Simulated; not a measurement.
# PH2Br: one candidate of a structure search

Where does this trial cell of PH2Br go when cell and atoms are let free?

Program: an electronic-structure code. Level of theory: DFT PBE+D3(BJ), scalar-relativistic, plane waves, PAW. These are calculated values, not measurements.

## 1. The structure to begin with

Symmetry: P-6m2, No. 187, hexagonal system. The conventional cell has a = 3.085 Å, b = 3.085 Å, c = 7.814 Å, α = 90.00°, β = 90.00°, γ = 120.00°. H (site symmetry 3m) has 3 P at 2.32 Å as nearest neighbours. Around P (site symmetry -6m2) lie 6 H at 2.32 Å. Br (site symmetry -6m2) has 6 H at 3.01 Å and 6 Br at 3.08 Å as nearest neighbours.

Structure file:

```xyz
4
Lattice="3.0846 0.0000 0.0000 -1.5423 2.6713 0.0000 0.0000 0.0000 7.8137" Properties=species:S:1:pos:R:3 pbc="T T T"
H     1.5423    0.8904    1.4829
H     1.5423    0.8904    6.3308
P     0.0000    0.0000    0.0000
Br    0.0000    0.0000    3.9068
```

Recipe of the guess: species swapped into a database cell of TaInSe2 (P-6m2, No. 187), with P on the Ta sites, Br on the In sites and H on the Se sites. Lengths come from tabulated atomic sizes and are only a guess.

## 2. The guess as it stands, on a coarse mesh

Input file input.yaml:

```yaml
crystal:
  lattice:
    - [3.08459209, 0.0, 0.0]
    - [-1.54229605, 2.67133511, 0.0]
    - [0.0, 0.0, 7.81365851]
  atoms:
    - { symbol: H, position: [0.66666667, 0.33333333, 0.18978138] }
    - { symbol: H, position: [0.66666667, 0.33333333, 0.81021862] }
    - { symbol: P, position: [0.0, 0.0, 0.0] }
    - { symbol: Br, position: [0.0, 0.0, 0.5] }
basis:
  ecutwfc: 420
kpoints:
  mp_grid: { grid: [6, 6, 2] }
hamiltonian:
  xc: pbe
  dispersion: d3bj
scf:
  occupations: { method: gaussian, width: 0.1 }
  lower_state_search: "off"
output:
  forces: true
  stress: true
  eigenvalues: true
```

The run is started by

```sh
$ dft run input.yaml --threads 1 --pin off --max-ram 2560MiB --backend cpu --events-out ev --progress --plain --runs-dir out
```

Log, cut to the lines that bear on the results:

```text
[...]
SCF converged after 7 iterations
Free energy (F): -3567.063286 eV
[...]
E sigma→0 (E₀):  -3567.059039 eV
Entropy (-TS):   -0.008494 eV (-2.123 meV/atom)
Fermi energy:    3.251462 eV
[...]
--- Forces (eV/Å), atoms counted from 1 ---
  atom   1  H     -0.00000000    -0.00000000    -1.40460790
  atom   2  H     -0.00000000    -0.00000000     1.40460790
  atom   3  P      0.00000000     0.00000000     0.00000000
  atom   4  Br     0.00000000     0.00000000     0.00000000
[...]
--- Stress (GPa, compression-positive) ---
       -7.992368       0.000000       0.000000
       -0.000000      -7.992368       0.000000
        0.000000       0.000000     -13.283917
  P = ⅓ Tr σ = -9.7562 GPa (-97.562 kbar)
--- Band table (eV; the first three rows and the last of 14) ---
  k-point 0: bands = ["-12.2758", "-8.9760", "-2.7479", "0.6893", "2.6861", "4.5479", "4.5479", "6.5031", "6.5031", "8.1423", "11.4569"]
[...]
```

Wall time 1.2 s (1 thread of Arm Neoverse V2, shared host); peak memory 0.28 GiB.

Read-out: pressure -9.8 GPa, largest force 1.40 eV/Å, gap on this mesh none (metal). A cheap, loose relaxation comes first.

[end of part 1 of 4]
